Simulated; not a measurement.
**BGeHO+ (quartet): correlated methods under varied settings**

Aim: run BGeHO+ (quartet) at one geometry under a spread of methods and options, and see what each costs and gives.

The runs use an electronic-structure code, Gaussian basis; the settings change from run to run.

18 further runs of the same task are left out: 6 that didn't finish, 12 set aside as unsound or not needed. Runs told in other sessions of the task aren't counted.

## 1. The geometry

The geometry is a PBE0/def2-TZVP stationary point (not a proven minimum) of the parent state, kept for this charge and spin. No spin-orbit coupling is included. The filled d shell of Ge may be among the frozen orbitals whatever the setting's name suggests.

4 atoms, charge 1, spin multiplicity 4.

Atoms are counted from 1 here; the program's logs count them from 0.

Bond lengths: B1–Ge2 2.020 Å, Ge2–O3 1.643 Å, Ge2–H4 1.543 Å. Angles: B1–Ge2–O3 123.0°, B1–Ge2–H4 111.0°, O3–Ge2–H4 126.0°.

## 2. CCSD(T) on ROHF/STO-3G

in.yaml reads:

```yaml
crystal:
  periodic: [false, false, false]
  atoms:
    - {symbol: B, position_ang: [0.000000, -0.774100, 1.802429]}
    - {symbol: Ge, position_ang: [0.000000, 0.212658, 0.039677]}
    - {symbol: O, position_ang: [0.000000, -0.552059, -1.414527]}
    - {symbol: H, position_ang: [0.000000, 1.740121, 0.261323]}
basis:
  gaussian: {orbitals: STO-3G}
total_charge: 1
magnetization: {spin_polarized: false, initial_magnetization: 3}
correlation: {method: ccsd_t, electrons: all}
scf: {lower_state_search: light}
```

Command:

```console
dft run in.yaml --threads 1 --pin off --events-out ev --progress --plain --max-ram 2393MiB
```

What it wrote, shortened:

```text
Functional definition: HF
  name "HF"
  cite "Fock, Z. Phys. 61, 126 (1930) doi:10.1007/BF01340294"
  parent pbe
[...]
327 factors; integrals over basis functions are off by at most 4.7e-5 eV
[...]
mean field -58509.31603477 eV, -2150.1777052388 hartree, gradient 1.6e-6 eV, S^2 3.750000; 16 other end points of the search recorded, 0 dependent functions left out
[...]
determinant -58509.31603477 eV, -2150.1777052388 hartree, with singles and doubles -58512.18106773 eV, -2150.2829932582 hartree
determinant -58508.74332382 eV, -2150.1566584998 hartree, with singles and doubles -58511.48929915 eV, -2150.2575712318 hartree
determinant -58508.41906737 eV, -2150.1447422950 hartree, with singles and doubles -58510.97873759 eV, -2150.2388084406 hartree
determinant -58507.62048425 eV, -2150.1153949065 hartree, with singles and doubles -58509.79557227 eV, -2150.1953279170 hartree
determinant -58506.39786981 eV, -2150.0704646548 hartree, with singles and doubles -58509.31227738 eV, -2150.1775671576 hartree
determinant -58505.87428591 eV, -2150.0512233013 hartree, with singles and doubles -58508.67024121 eV, -2150.1539727634 hartree
reference -58509.31603477 eV, -2150.1777052388 hartree; 24, 21 occupied and 5, 8 virtual orbitals, 327 factors
second order -1.96372815 eV of doubles, -0.02638698 eV of singles
cycle   1  -2.86621556 eV  change   -1.2e-3 eV  update   3.0e-3
[...]
cycle   9  -2.87290326 eV  change    3.5e-5 eV  update   2.8e-5
perturbative correction -0.17357193 eV, -0.0063786509 hartree
Total energy: -58512.36250996 eV, -2150.2896611373 hartree
```

Run time: 5.5 s. Hardware: 1 thread of Arm Neoverse V1, shared host.

From the report: correlation -3.0465 eV; T1 0.024; largest double amplitude 0.09.

## 3. HF (UHF)/6-31G

Edit in.yaml of step 2 so:

```diff
@@ -8,6 +8,6 @@
 basis:
-  gaussian: {orbitals: STO-3G}
+  gaussian: {orbitals: 6-31G}
 total_charge: 1
-magnetization: {spin_polarized: false, initial_magnetization: 3}
-correlation: {method: ccsd_t, electrons: all}
-scf: {lower_state_search: light}
+magnetization: {spin_polarized: true, initial_magnetization: 3}
+hamiltonian: {xc: hf}
+output: {forces: true, orbitals: {seedname: orbitals}}
```

Same command.

What it wrote, shortened:

```text
Functional definition: HF
  name "HF"
  cite "Fock, Z. Phys. 61, 126 (1930) doi:10.1007/BF01340294"
  parent pbe
[...]
486 factors; integrals over basis functions are off by at most 4.2e-4 eV
[...]
mean field -59175.03403910 eV, -2174.6423906581 hartree, gradient 1.4e-5 eV, S^2 3.762223; 6 other end points of the search recorded, 0 dependent functions left out
[...]
reference -59175.03403910 eV, -2174.6423906581 hartree; 24, 21 occupied and 25, 28 virtual orbitals, 486 factors
Total energy: -59175.03403910 eV, -2174.6423906581 hartree
Atom 0 at     0.000000    -0.774100     1.802429 Å, force    -0.000000    -0.155273    -0.394821 eV/Å
Atom 1 at     0.000000     0.212658     0.039677 Å, force     0.000000     2.909543     6.051017 eV/Å
Atom 2 at     0.000000    -0.552059    -1.414527 Å, force    -0.000000    -2.387101    -4.958721 eV/Å
Atom 3 at     0.000000     1.740121     0.261323 Å, force     0.000000    -0.367168    -0.697475 eV/Å
Dipole moment:     0.000000     0.217219     0.734818 e Å
```

It took 3.4 s on 1 thread of Arm Neoverse V1, shared host.

From the report: ⟨S²⟩ of the determinant 3.762 (pure quartet: 3.75).

## 4. CCSD(T) on UHF/STO-3G

Edit in.yaml of step 3 so:

```diff
@@ -8,6 +8,6 @@
 basis:
-  gaussian: {orbitals: 6-31G}
+  gaussian: {orbitals: STO-3G}
 total_charge: 1
 magnetization: {spin_polarized: true, initial_magnetization: 3}
-hamiltonian: {xc: hf}
-output: {forces: true, orbitals: {seedname: orbitals}}
+hamiltonian: {pseudopotentials: {relativity: none}}
+correlation: {method: ccsd_t, electrons: outside_noble_gas, diis_vectors: 2}
```

Same command.

What it wrote, shortened:

```text
Functional definition: HF
  name "HF"
  cite "Fock, Z. Phys. 61, 126 (1930) doi:10.1007/BF01340294"
  parent pbe
[...]
327 factors; integrals over basis functions are off by at most 4.7e-5 eV
[...]
mean field -58509.39257391 eV, -2150.1805180003 hartree, gradient 1.8e-6 eV, S^2 3.773604; 17 other end points of the search recorded, 0 dependent functions left out
determinant -58509.39257391 eV, -2150.1805180003 hartree, with singles and doubles -58511.99832293 eV, -2150.2762775106 hartree
determinant -58508.83674138 eV, -2150.1600915318 hartree, with singles and doubles -58511.31993361 eV, -2150.2513471630 hartree
determinant -58508.44342512 eV, -2150.1456374258 hartree, with singles and doubles -58510.82368982 eV, -2150.2331105401 hartree
determinant -58507.65049068 eV, -2150.1164976225 hartree, with singles and doubles -58509.66307420 eV, -2150.1904587028 hartree
determinant -58506.52871912 eV, -2150.0752732783 hartree, with singles and doubles -58509.14614168 eV, -2150.1714617832 hartree
determinant -58506.46681956 eV, -2150.0729985114 hartree, with singles and doubles -58509.14698384 eV, -2150.1714927320 hartree
determinant -58506.00755677 eV, -2150.0561209149 hartree, with singles and doubles -58508.51849927 eV, -2150.1483963498 hartree
16 core orbitals not correlated, not the lowest: weight in the atoms' cores, before any rotation towards them, 0.950 or more for the frozen orbitals, at most 0.023 for the correlated occupied ones
reference -58509.39257391 eV, -2150.1805180003 hartree; 8, 5 occupied and 5, 8 virtual orbitals, 327 factors
second order -1.79927385 eV of doubles, -0.00000000 eV of singles
cycle   1  -2.60674119 eV  change   -9.9e-4 eV  update   2.4e-3
[...]
cycle  14  -2.61133882 eV  change    9.9e-6 eV  update   6.7e-6
perturbative correction -0.14588933 eV, -0.0053613340 hartree
Total energy: -58512.14980206 eV, -2150.2818442660 hartree
```

It took 3.2 s on 1 thread of Arm Neoverse V1, shared host.

From the report: ⟨S²⟩ of the determinant 3.774 (pure quartet: 3.75); correlation -2.7572 eV; T1 0.036; largest double amplitude 0.09.

## 5. CCSD(T) on ROHF/cc-pVDZ

in.yaml reads:

```yaml
crystal:
  periodic: [false, false, false]
  atoms:
    - {symbol: B, position_ang: [0.000000, -0.774100, 1.802429]}
    - {symbol: Ge, position_ang: [0.000000, 0.212658, 0.039677]}
    - {symbol: O, position_ang: [0.000000, -0.552059, -1.414527]}
    - {symbol: H, position_ang: [0.000000, 1.740121, 0.261323]}
basis:
  gaussian: {orbitals: cc-pVDZ}
total_charge: 1
magnetization: {spin_polarized: false, initial_magnetization: 3}
correlation: {method: ccsd_t, electrons: valence}
scf: {omitted_lower_state_checks: [cluster_reference]}
output: {forces: true}
```

The command is unchanged.

What it wrote, shortened:

```text
Functional definition: HF
  name "HF"
  cite "Fock, Z. Phys. 61, 126 (1930) doi:10.1007/BF01340294"
  parent pbe
[...]
632 factors; integrals over basis functions are off by at most 9.2e-4 eV
[...]
mean field -59184.59456750 eV, -2174.9937335967 hartree, gradient 2.2e-6 eV, S^2 3.750000; 13 other end points of the search recorded, 0 dependent functions left out
11 core orbitals not correlated: weight in the atoms' cores, before any rotation towards them, 1.000 or more for the frozen orbitals, at most 0.000 for the correlated occupied ones
reference -59184.59456750 eV, -2174.9937335967 hartree; 13, 10 occupied and 36, 39 virtual orbitals, 632 factors
second order -7.07404776 eV of doubles, -0.10691906 eV of singles
cycle   1  -7.73013649 eV  change   -5.5e-1 eV  update   9.6e-2
[...]
cycle  24  -8.20530978 eV  change    5.7e-8 eV  update   1.3e-7
perturbative correction -0.26123029 eV, -0.0096000362 hartree
[...]
Total energy: -59193.06110758 eV, -2175.3048732057 hartree
Atom 0 at     0.000000    -0.774100     1.802429 Å, force     0.000000    -0.144875    -0.158962 eV/Å
Atom 1 at     0.000000     0.212658     0.039677 Å, force    -0.000000     2.431654     5.051308 eV/Å
Atom 2 at     0.000000    -0.552059    -1.414527 Å, force    -0.000000    -2.144357    -4.426968 eV/Å
Atom 3 at     0.000000     1.740121     0.261323 Å, force    -0.000000    -0.142422    -0.465378 eV/Å
Dipole moment:    -0.000000     0.099862     0.616669 e Å
Checks for a lower state left out: cluster_reference
```

It took 30 s on 1 thread of Arm Neoverse V1, shared host; peak memory 0.28 GiB.

From the report: correlation -8.4665 eV; T1 0.027; largest double amplitude 0.05.

## 6. MP2 on ROHF/cc-pVDZ

Edit in.yaml of step 5 so:

```diff
@@ -11,4 +11,5 @@
 magnetization: {spin_polarized: false, initial_magnetization: 3}
-correlation: {method: ccsd_t, electrons: valence}
-scf: {omitted_lower_state_checks: [cluster_reference]}
+correlation: {method: mp2, electrons: outside_noble_gas}
+accuracy: high
+scf: {lower_state_search: off}
 output: {forces: true}
```

Same command.

What it wrote, shortened:

```text
Functional definition: HF
  name "HF"
  cite "Fock, Z. Phys. 61, 126 (1930) doi:10.1007/BF01340294"
  parent pbe
[...]
1265 factors; integrals over basis functions are off by at most 4.4e-9 eV
[...]
mean field -59184.59484305 eV, -2174.9937437228 hartree, gradient 3.3e-8 eV, S^2 3.750000; 0 other end points of the search recorded, 0 dependent functions left out
16 core orbitals not correlated: weight in the atoms' cores, before any rotation towards them, 0.979 or more for the frozen orbitals, at most 0.022 for the correlated occupied ones
reference -59184.59484305 eV, -2174.9937437228 hartree; 8, 5 occupied and 36, 39 virtual orbitals, 1265 factors
second order -6.55258298 eV of doubles, -0.10648872 eV of singles
[...]
Total energy: -59191.25391474 eV, -2175.2384600939 hartree
Atom 0 at     0.000000    -0.774100     1.802429 Å, force    -0.000000    -0.090027    -0.357427 eV/Å
Atom 1 at     0.000000     0.212658     0.039677 Å, force     0.000000     2.527311     5.371477 eV/Å
Atom 2 at     0.000000    -0.552059    -1.414527 Å, force    -0.000000    -2.173325    -4.471438 eV/Å
Atom 3 at     0.000000     1.740121     0.261323 Å, force     0.000000    -0.263959    -0.542612 eV/Å
Dipole moment:    -0.000000     0.102122     0.610514 e Å
Checks for a lower state left out: starts, cluster_reference, orbital_swaps, neighbouring_geometries, increment
```

Run time: 6 s. Hardware: 1 thread of Arm Neoverse V1, shared host.

## 7. MP2 on ROHF/cc-pVDZ

Edit in.yaml of step 6 so:

```diff
@@ -12,4 +12 @@
 correlation: {method: mp2, electrons: outside_noble_gas}
-accuracy: high
-scf: {lower_state_search: off}
-output: {forces: true}
```

The command is unchanged.

What it wrote, shortened:

```text
Functional definition: HF
  name "HF"
  cite "Fock, Z. Phys. 61, 126 (1930) doi:10.1007/BF01340294"
  parent pbe
[...]
632 factors; integrals over basis functions are off by at most 9.2e-4 eV
[...]
mean field -59184.59456750 eV, -2174.9937335967 hartree, gradient 2.2e-6 eV, S^2 3.750000; 13 other end points of the search recorded, 0 dependent functions left out
[...]
16 core orbitals not correlated: weight in the atoms' cores, before any rotation towards them, 0.979 or more for the frozen orbitals, at most 0.023 for the correlated occupied ones
reference -59184.59456750 eV, -2174.9937335967 hartree; 8, 5 occupied and 36, 39 virtual orbitals, 632 factors
second order -6.55255668 eV of doubles, -0.10648877 eV of singles
Total energy: -59191.25361295 eV, -2175.2384490030 hartree
```

Run time: 10 s. Hardware: 1 thread of Arm Neoverse V1, shared host.

## 8. CCSD on UHF/cc-pVDZ

Edit in.yaml of step 7 so:

```diff
@@ -10,3 +10,5 @@
 total_charge: 1
-magnetization: {spin_polarized: false, initial_magnetization: 3}
-correlation: {method: mp2, electrons: outside_noble_gas}
+magnetization: {spin_polarized: true, initial_magnetization: 3}
+correlation: {method: ccsd, electrons: outside_noble_gas}
+accuracy: high
+output: {forces: true}
```

The command is unchanged.

What it wrote, shortened:

```text
Functional definition: HF
  name "HF"
  cite "Fock, Z. Phys. 61, 126 (1930) doi:10.1007/BF01340294"
  parent pbe
[...]
1265 factors; integrals over basis functions are off by at most 4.4e-9 eV
[...]
mean field -59184.75767058 eV, -2174.9997275242 hartree, gradient 9.6e-8 eV, S^2 3.764405; 19 other end points of the search recorded, 0 dependent functions left out
determinant -59184.75767058 eV, -2174.9997275242 hartree, with singles and doubles -59192.28128905 eV, -2175.2762154034 hartree
determinant -59184.27835005 eV, -2174.9821128195 hartree, with singles and doubles -59191.71855004 eV, -2175.2555351261 hartree
determinant -59184.18872393 eV, -2174.9788191204 hartree, with singles and doubles -59191.60610210 eV, -2175.2514027404 hartree
determinant -59183.52087628 eV, -2174.9542761720 hartree, with singles and doubles -59190.76816418 eV, -2175.2206090898 hartree
[...]
16 core orbitals not correlated: weight in the atoms' cores, before any rotation towards them, 0.977 or more for the frozen orbitals, at most 0.025 for the correlated occupied ones
reference -59184.75767058 eV, -2174.9997275242 hartree; 8, 5 occupied and 36, 39 virtual orbitals, 1265 factors
second order -6.50531402 eV of doubles, -0.00000000 eV of singles
cycle   1  -7.52506506 eV  change   -1.4e-3 eV  update   2.7e-3
[...]
cycle  31  -7.52844152 eV  change   4.2e-10 eV  update   1.4e-9
[...]
Total energy: -59192.28611210 eV, -2175.2763926470 hartree
Atom 0 at     0.000000    -0.774100     1.802429 Å, force    -0.000000    -0.171893    -0.150412 eV/Å
Atom 1 at     0.000000     0.212658     0.039677 Å, force     0.000000     2.443137     5.087699 eV/Å
Atom 2 at     0.000000    -0.552059    -1.414527 Å, force    -0.000000    -2.157970    -4.451274 eV/Å
Atom 3 at     0.000000     1.740121     0.261323 Å, force    -0.000000    -0.113274    -0.486014 eV/Å
Dipole moment:     0.000000     0.108119     0.619695 e Å
```

Run time: 45 s. Hardware: 1 thread of Arm Neoverse V1, shared host; peak memory 0.31 GiB.

From the report: ⟨S²⟩ of the determinant 3.764 (pure quartet: 3.75); correlation -7.5284 eV; T1 0.031; largest double amplitude 0.05.

## 9. CCSD(T) on ROHF/cc-pVDZ

Edit in.yaml of step 8 so:

```diff
@@ -10,4 +10,4 @@
 total_charge: 1
-magnetization: {spin_polarized: true, initial_magnetization: 3}
-correlation: {method: ccsd, electrons: outside_noble_gas}
+magnetization: {spin_polarized: false, initial_magnetization: 3}
+correlation: {method: ccsd_t, electrons: valence}
 accuracy: high
```

The command is unchanged.

What it wrote, shortened:

```text
Functional definition: HF
  name "HF"
  cite "Fock, Z. Phys. 61, 126 (1930) doi:10.1007/BF01340294"
  parent pbe
[...]
1265 factors; integrals over basis functions are off by at most 4.4e-9 eV
[...]
mean field -59184.59484305 eV, -2174.9937437228 hartree, gradient 3.3e-8 eV, S^2 3.750000; 18 other end points of the search recorded, 0 dependent functions left out
[...]
determinant -59184.59484305 eV, -2174.9937437228 hartree, with singles and doubles -59192.79519170 eV, -2175.2951009774 hartree
determinant -59184.12977210 eV, -2174.9766526805 hartree, with singles and doubles -59192.22254002 eV, -2175.2740564164 hartree
determinant -59184.02346858 eV, -2174.9727460982 hartree, with singles and doubles -59192.11422837 eV, -2175.2700760366 hartree
determinant -59183.38387664 eV, -2174.9492415279 hartree, with singles and doubles -59191.26294537 eV, -2175.2387919631 hartree
[...]
11 core orbitals not correlated: weight in the atoms' cores, before any rotation towards them, 1.000 or more for the frozen orbitals, at most 0.000 for the correlated occupied ones
reference -59184.59484305 eV, -2174.9937437228 hartree; 13, 10 occupied and 36, 39 virtual orbitals, 1265 factors
second order -7.07407480 eV of doubles, -0.10691906 eV of singles
cycle   1  -8.20157857 eV  change   -1.2e-3 eV  update   2.8e-3
[...]
cycle  31  -8.20531731 eV  change    1.1e-9 eV  update   1.6e-9
perturbative correction -0.26123032 eV, -0.0096000371 hartree
[...]
Total energy: -59193.06139068 eV, -2175.3048836093 hartree
Atom 0 at     0.000000    -0.774100     1.802429 Å, force    -0.000000    -0.144861    -0.159016 eV/Å
Atom 1 at     0.000000     0.212658     0.039677 Å, force     0.000000     2.431366     5.050749 eV/Å
Atom 2 at     0.000000    -0.552059    -1.414527 Å, force    -0.000000    -2.144031    -4.426334 eV/Å
Atom 3 at     0.000000     1.740121     0.261323 Å, force     0.000000    -0.142474    -0.465398 eV/Å
Dipole moment:    -0.000000     0.099863     0.616675 e Å
```

Run time: 95 s. Hardware: 1 thread of Arm Neoverse V1, shared host; peak memory 0.46 GiB.

From the report: correlation -8.4665 eV; T1 0.027; largest double amplitude 0.05.

## 10. All runs side by side

Where basis and cores are those of an earlier UCCSDT(Q)/cc-pVDZ run (-59192.5860 eV), and the records show the same count of frozen orbitals and kind of state, the miss against it is given; a blank cell means that this couldn't be shown.

```
                  level         correlated  functions  energy (eV)  from UCCSDT(Q) (meV)   time
 CCSD(T) on ROHF/STO-3G                all         29  -58512.3625                        5.5 s
         HF (UHF)/6-31G                            49  -59175.0340                        3.4 s
  CCSD(T) on UHF/STO-3G  outside noble gas         29  -58512.1498                        3.2 s
CCSD(T) on ROHF/cc-pVDZ            valence         60  -59193.0611                         30 s
    MP2 on ROHF/cc-pVDZ  outside noble gas         60  -59191.2539                1332.1    6 s
    MP2 on ROHF/cc-pVDZ  outside noble gas         60  -59191.2536                1332.4   10 s
    CCSD on UHF/cc-pVDZ  outside noble gas         60  -59192.2861                 299.9   45 s
CCSD(T) on ROHF/cc-pVDZ            valence         60  -59193.0614                         95 s
```

## 11. Summary of results

```
quantity                          value
    runs                              8
quickest   CCSD(T) on UHF/STO-3G, 3.2 s
 slowest  CCSD(T) on ROHF/cc-pVDZ, 95 s
```

**Reading.** Total energies in different bases, with other cores or another treatment of relativity can't be set against each other. «valence» and «outside noble gas» are the program's key words; the logs give how many orbitals each freezes, and for Ga to Kr the 3d shell needn't follow the word's plain sense. CCSD(T) on ROHF/cc-pVDZ took 30 times as long as CCSD(T) on UHF/STO-3G; the jobs differ in more than the method. Among the correlated runs with a miss given, it spans +300 to +1332 meV.
